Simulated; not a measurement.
# GaN: a listed cell, distorted in several ways

Aim: see how energy, forces, stress and gap of GaN answer to random distortions, further strains and shifts, swapped elements, other functionals. Nothing is relaxed unless a step says so.

Program: an electronic-structure code. Level of theory: DFT r2SCAN, scalar-relativistic, plane waves, PAW. These are calculated values, not measurements.

1 further run of the same task is left out (set aside as unsound or not needed).

### Step 1. The system as given

It takes space group Fm-3m (No. 225, cubic). Conventional cell: a = 4.270 Å, b = 4.270 Å, c = 4.270 Å, α = 90.00°, β = 90.00°, γ = 90.00°. Ga (site symmetry m-3m) has 6 N at 2.14 Å as nearest neighbours. Around N (site symmetry m-3m) lie 6 Ga at 2.14 Å.

Coordinates:

```
Ga N
1.0
     0.00000    2.13524    2.13524
     2.13524    0.00000    2.13524
     2.13524    2.13524    0.00000
Ga N
1 1
Direct
  0.00000 0.00000 0.00000
  0.50000 0.50000 0.50000
```

The structure comes from the Materials Project (structure only).

### Step 2. Another functional, on a distorted cell: PBE

The change: strain xx, yy, zz, yz, xz, xy = +4.0, +4.0, +4.0, +0.0, +0.0, +0.0 %.

The input, input.yaml:

```yaml
crystal:
  lattice:
    - [0.0, 2.2195767825, 2.2195767825]
    - [2.2195767825, 0.0, 2.2195767825]
    - [2.2195767825, 2.2195767825, 0.0]
  atoms:
    - { symbol: Ga, position: [0.0, 0.0, 0.0] }
    - { symbol: "N", position: [0.5, 0.5, 0.5] }
basis:
  ecutwfc: 420
kpoints:
  mp_grid: { grid: [12, 12, 12] }
hamiltonian:
  xc: pbe
scf:
  occupations: { method: gaussian, width: 0.02 }
output:
  forces: true
  stress: true
  eigenvalues: true
```

Started as:

```console
$ dft run input.yaml --threads 1 --pin off --max-ram 2560MiB --backend cpu --events-out ev --progress --plain --runs-dir out
```

Standard output, shortened:

```text
Warning: RAYON_NUM_THREADS=1 ignored (pool sized by the plan → 1); use --threads N
[...]
Pseudopotentials: kind: paw
Pseudopotential: Ga, paw, valence charge 13, recommended cutoff 420 eV (normal), Ga.paw
Pseudopotential: N, paw, valence charge 5, recommended cutoff 420 eV (normal), N.paw
Functional definition: PBE
[...]
Crystal: 2 atoms, lattice volume = 21.870 Å³
Basis set: ecut = 420 eV, 411 PW (Γ), exchange–correlation on 48×48×48 points (8 copies of the dense FFT grid, shifted against one another)
Bands: 13, of which v1, the nominal top of the filled ones, is band 9 counted from 1 (8 counted from 0)
Symmetry: 48 space group operations
Space group: Fm-3m (ITA 225), of the structure as read, at distance tolerance 2.8e-5 Å
k-points: 72 of 1728
[...]
SCF iter   1: F=—  HF=-4166.805496 eV  |F-HF|=—  |Δ(HF+E_count)|=         —  Δρ=3.31e-3  dr2=1.81e-3  ethr=1.77e-3  ⟨swp⟩=4.8  Hψ=4745  notcnv=0
[...]
SCF iter   6: F=-4166.805159 eV  HF=-4166.805159 eV  |F-HF|=1.18e-11  |Δ(HF+E_count)|=   3.56e-9  Δρ=9.29e-7  dr2=9.93e-11  ethr=2.85e-11  ⟨swp⟩=1.8  Hψ=2962  notcnv=0
[...]
SCF converged after 6 iterations
Free energy (F): -4166.805159 eV
[...]
E sigma→0 (E₀):  -4166.805128 eV
Entropy (-TS):   -0.000062 eV (-0.031 meV/atom)
Fermi energy:    10.759432 eV
[...]
--- Forces (eV/Å), atoms counted from 1 ---
  atom   1  Ga    -0.00000000    -0.00000000     0.00000000
  atom   2  N      0.00000000     0.00000000     0.00000000
[...]
--- Stress (GPa, compression-positive) ---
      -18.565658      -0.000000      -0.000000
        0.000000     -18.565658       0.000000
        0.000000       0.000000     -18.565658
  P = ⅓ Tr σ = -18.5657 GPa (-185.657 kbar)
--- Band table (eV; the first three rows and the last of 72) ---
  k-point 0: bands = ["-5.2012", "-3.3725", "-3.3725", "-3.3725", "-3.3070", "-3.3070", "10.3584", "10.3584", "10.3584", "11.4164", "24.5658", "24.5658", "24.5658"]
[...]
```

Run time: 1.8 s. Hardware: 1 thread of an x86-64 CPU, shared host; peak memory 0.32 GiB.

### Step 3. A random distortion, cell strained

Against the listed cell: strain xx, yy, zz, yz, xz, xy = -1.7, -4.3, -0.8, +0.5, -0.8, +0.6 %; atoms moved by 0.03 Å root mean square, at most 0.03 Å.

The input, input.yaml:

```yaml
crystal:
  lattice:
    - [-0.0038861277, 2.0540747177, 2.1272065164]
    - [2.0818754774, 0.0232740615, 2.1000463272]
    - [2.112238519, 2.0572775702, -0.0070889802]
  atoms:
    - { symbol: Ga, position: [0.0029060033, -0.006357614, -0.0067182301] }
    - { symbol: "N", position: [0.4970939967, 0.506357614, 0.5067182301] }
basis:
  ecutwfc: 500
kpoints:
  mp_grid: { grid: [12, 12, 12] }
hamiltonian:
  xc: r2scan
scf:
  occupations: { method: gaussian, width: 0.02 }
output:
  forces: true
  stress: true
  eigenvalues: true
  populations: true
```

Started as:

```console
$ dft run input.yaml --threads 1 --pin off --max-ram 2560MiB --backend cpu --events-out ev --progress --plain --runs-dir out
```

Standard output, shortened:

```text
Warning: RAYON_NUM_THREADS=1 ignored (pool sized by the plan → 1); use --threads N
[...]
Pseudopotentials: kind: paw
Pseudopotential: Ga, paw, valence charge 13, recommended cutoff 500 eV (meta_gga), Ga.paw
Pseudopotential: N, paw, valence charge 5, recommended cutoff 500 eV (meta_gga), N.paw
Functional definition: r2SCAN
[...]
Crystal: 2 atoms, lattice volume = 18.165 Å³
Basis set: ecut = 500 eV, 471 PW (Γ), exchange–correlation on 96×96×96 points (64 copies of the dense FFT grid, shifted against one another)
Bands: 13, of which v1, the nominal top of the filled ones, is band 9 counted from 1 (8 counted from 0)
Symmetry: 1 space group operations
Space group: P1 (ITA 1), of the structure as read, at distance tolerance 2.6e-5 Å
k-points: 868 of 1728 (time reversal used)
[...]
SCF iter   8: F=-4175.401333 eV  HF=-4175.401333 eV  |F-HF|=3.02e-8  |Δ(HF+E_count)|=   1.36e-7  Δρ=1.58e-5  dr2=4.58e-8  dr2_τ=5.65e-10  ethr=5.56e-10  ⟨swp⟩=3.0  Hψ=42047  notcnv=0
[...]
SCF converged after 8 iterations
Free energy (F): -4175.401333 eV
[...]
E sigma→0 (E₀):  -4175.401333 eV
Fermi energy:    14.255738 eV
[...]
--- Forces (eV/Å), atoms counted from 1 ---
  atom   1  Ga     0.16717921     0.10680551     0.02803486
  atom   2  N     -0.16718268    -0.10680541    -0.02803450
[...]
--- Stress (GPa, compression-positive) ---
        8.714604      -3.211907       3.715027
       -3.211907      13.579552      -2.326808
        3.715027      -2.326808       5.276567
  P = ⅓ Tr σ = 9.1902 GPa (91.902 kbar)
--- Band table (eV; the first three rows and the last of 868) ---
  k-point 0: bands = ["-4.8396", "-0.8725", "-0.8639", "-0.8511", "-0.7964", "-0.7473", "12.8458", "13.0591", "13.3021", "16.8644", "28.8650", "29.0513", "29.6073"]
[...]
--- Löwdin populations: 2 sites ---
  site symbol       q [e]
     0     Ga     12.1118
     1      N      5.8385
  spilling = 0.002758 (of n_electrons = 18.000000)
```

Wall time 98 s (1 thread of an x86-64 CPU, shared host); peak memory 0.67 GiB.

Per atom:

| atom | Löwdin electrons |
| --- | --- |
| Ga1 | 12.11 |
| N2 | 5.84 |

Sizes of the forces (eV/Å): Ga1 0.20, N2 0.20.

### Step 4. A distortion of lower symmetry

The change: strain xx, yy, zz, yz, xz, xy = -3.3, -3.3, -3.3, -6.0, -6.0, -6.0 %.

The input, input.yaml:

```yaml
crystal:
  lattice:
    - [-0.2562282, 1.935739994, 1.935739994]
    - [1.935739994, -0.2562282, 1.935739994]
    - [1.935739994, 1.935739994, -0.2562282]
  atoms:
    - { symbol: Ga, position: [0.0, 0.0, 0.0] }
    - { symbol: "N", position: [0.5, 0.5, 0.5] }
basis:
  ecutwfc: 500
kpoints:
  mp_grid: { grid: [12, 12, 12] }
hamiltonian:
  xc: r2scan
scf:
  occupations: { method: gaussian, width: 0.02 }
output:
  forces: true
  stress: true
  eigenvalues: true
```

Started as:

```console
$ dft run input.yaml --threads 1 --pin off --max-ram 2560MiB --backend cpu --events-out ev --progress --plain --runs-dir out
```

Standard output, shortened:

```text
Warning: RAYON_NUM_THREADS=1 ignored (pool sized by the plan → 1); use --threads N
[...]
Pseudopotentials: kind: paw
Pseudopotential: Ga, paw, valence charge 13, recommended cutoff 500 eV (meta_gga), Ga.paw
Pseudopotential: N, paw, valence charge 5, recommended cutoff 500 eV (meta_gga), N.paw
Functional definition: r2SCAN
[...]
Crystal: 2 atoms, lattice volume = 17.370 Å³
Basis set: ecut = 500 eV, 451 PW (Γ), exchange–correlation on 96×96×96 points (64 copies of the dense FFT grid, shifted against one another)
Bands: 13, of which v1, the nominal top of the filled ones, is band 9 counted from 1 (8 counted from 0)
Symmetry: 12 space group operations
Space group: R-3m (ITA 166), of the structure as read, at distance tolerance 2.6e-5 Å
k-points: 189 of 1728
[...]
SCF iter   1: F=—  HF=-4174.680495 eV  |F-HF|=—  |Δ(HF+E_count)|=         —  Δρ=1.74e-2  dr2=1.91e-2  dr2_τ=1.18e-1  ethr=1.77e-3  ⟨swp⟩=4.7  Hψ=12953  notcnv=0
[...]
SCF iter   8: F=-4174.755368 eV  HF=-4174.755368 eV  |F-HF|=2.61e-9  |Δ(HF+E_count)|=   1.97e-8  Δρ=4.93e-6  dr2=3.98e-9  dr2_τ=5.71e-11  ethr=5.56e-10  ⟨swp⟩=4.0  Hψ=7584  notcnv=0
[...]
SCF converged after 8 iterations
Free energy (F): -4174.755368 eV
[...]
E sigma→0 (E₀):  -4174.755368 eV
Fermi energy:    15.440710 eV
[...]
--- Forces (eV/Å), atoms counted from 1 ---
  atom   1  Ga    -0.00000000     0.00000000     0.00000000
  atom   2  N      0.00000000    -0.00000000     0.00000000
[...]
--- Stress (GPa, compression-positive) ---
       23.184225      25.696774      25.696774
       25.696774      23.184225      25.696774
       25.696774      25.696774      23.184225
  P = ⅓ Tr σ = 23.1842 GPa (231.842 kbar)
--- Band table (eV; the first three rows and the last of 189) ---
  k-point 0: bands = ["-4.3674", "-0.3321", "-0.3321", "-0.1095", "0.0107", "0.0107", "13.2917", "13.2917", "15.2786", "17.5426", "28.5193", "28.5193", "30.4014"]
[...]
```

Wall time 12 s (1 thread of an x86-64 CPU, shared host); peak memory 0.42 GiB.

### Step 5. Substitution of an element, cell strained: N → Sb, first probe

The change: Sb takes all sites of N, and lengths are scaled by 1.211 as a first guess of the size; strain xx, yy, zz, yz, xz, xy = -1.2, -1.2, -1.2, +0.0, +0.0, +0.0 %.

The input, input.yaml:

```yaml
crystal:
  lattice:
    - [0.0, 2.5563062627, 2.5563062627]
    - [2.5563062627, 0.0, 2.5563062627]
    - [2.5563062627, 2.5563062627, 0.0]
  atoms:
    - { symbol: Ga, position: [0.0, 0.0, 0.0] }
    - { symbol: Sb, position: [0.5, 0.5, 0.5] }
basis:
  ecutwfc: 500
kpoints:
  mp_grid: { grid: [6, 6, 6] }
hamiltonian:
  xc: r2scan
scf:
  occupations: { method: gaussian, width: 0.1 }
output:
  forces: true
  stress: true
  eigenvalues: true
```

Started as:

```console
$ dft run input.yaml --threads 1 --pin off --max-ram 2560MiB --backend cpu --events-out ev --progress --plain --runs-dir out
```

Standard output, shortened:

```text
[...]
SCF converged after 7 iterations
Free energy (F): -10287.673016 eV
[...]
E sigma→0 (E₀):  -10287.669029 eV
Entropy (-TS):   -0.007973 eV (-3.987 meV/atom)
Fermi energy:    16.335179 eV
[...]
--- Forces (eV/Å), atoms counted from 1 ---
  atom   1  Ga    -0.00000000    -0.00000000     0.00000000
  atom   2  Sb     0.00000000    -0.00000000     0.00000000
[...]
--- Stress (GPa, compression-positive) ---
       49.782401      -0.000000      -0.000000
        0.000000      49.782401       0.000000
       -0.000000       0.000000      49.782401
  P = ⅓ Tr σ = 49.7824 GPa (497.824 kbar)
--- Band table (eV; the first three rows and the last of 16) ---
  k-point 0: bands = ["-14.0187", "-14.0187", "-13.9693", "-13.9693", "-13.9693", "0.0099", "0.0099", "0.0328", "0.0328", "0.0328", "0.3312", "16.2808", "16.2808", "16.2808", "20.5529", "23.0298", "23.0298", "23.0298"]
[...]
```

Run time: 3.6 s. Hardware: 1 thread of an x86-64 CPU, shared host; peak memory 0.39 GiB.

### Step 6. Substitution of an element, cell strained: N → Sb

Changes to input.yaml since step 5:

```diff
@@ -11,3 +11,3 @@
 kpoints:
-  mp_grid: { grid: [6, 6, 6] }
+  mp_grid: { grid: [14, 14, 14] }
 hamiltonian:
@@ -20 +20,2 @@
   eigenvalues: true
+  populations: true
```

Started as:

```console
$ dft run input.yaml --threads 1 --pin off --max-ram 2560MiB --backend cpu --events-out ev --progress --plain --runs-dir out
```

Standard output, shortened:

```text
Warning: RAYON_NUM_THREADS=1 ignored (pool sized by the plan → 1); use --threads N
[...]
Pseudopotentials: kind: paw
Pseudopotential: Ga, paw, valence charge 13, recommended cutoff 500 eV (meta_gga), Ga.paw
Pseudopotential: Sb, paw, valence charge 15, recommended cutoff 500 eV (meta_gga), Sb.paw
Functional definition: r2SCAN
[...]
Crystal: 2 atoms, lattice volume = 33.409 Å³
Basis set: ecut = 500 eV, 869 PW (Γ), exchange–correlation on 108×108×108 points (64 copies of the dense FFT grid, shifted against one another)
Bands: 18, of which v1, the nominal top of the filled ones, is band 14 counted from 1 (13 counted from 0)
Symmetry: 48 space group operations
Space group: Fm-3m (ITA 225), of the structure as read, at distance tolerance 3.2e-5 Å
k-points: 104 of 2744
[...]
SCF converged after 7 iterations
Free energy (F): -10287.729798 eV
[...]
E sigma→0 (E₀):  -10287.728055 eV
Entropy (-TS):   -0.003487 eV (-1.743 meV/atom)
Fermi energy:    16.204792 eV
[...]
--- Forces (eV/Å), atoms counted from 1 ---
  atom   1  Ga    -0.00000000     0.00000000    -0.00000000
  atom   2  Sb     0.00000000    -0.00000000    -0.00000000
[...]
--- Stress (GPa, compression-positive) ---
       49.567136       0.000000      -0.000000
        0.000000      49.567136       0.000000
       -0.000000       0.000000      49.567136
  P = ⅓ Tr σ = 49.5671 GPa (495.671 kbar)
--- Band table (eV; the first three rows and the last of 104) ---
  k-point 0: bands = ["-14.0962", "-14.0962", "-14.0478", "-14.0478", "-14.0478", "0.0854", "0.0854", "0.1091", "0.1091", "0.1091", "0.3199", "16.2763", "16.2763", "16.2763", "20.5492", "23.0252", "23.0252", "23.0252"]
[...]
--- Löwdin populations: 2 sites ---
  site symbol       q [e]
     0     Ga     13.4906
     1     Sb     14.4366
  spilling = 0.002600 (of n_electrons = 28.000000)
```

Wall time 16 s (1 thread of an x86-64 CPU, shared host); peak memory 0.46 GiB.

By site:

| atom | Löwdin electrons |
| --- | --- |
| Ga1 | 13.49 |
| Sb2 | 14.44 |

(Continued in part 2 of 2.)
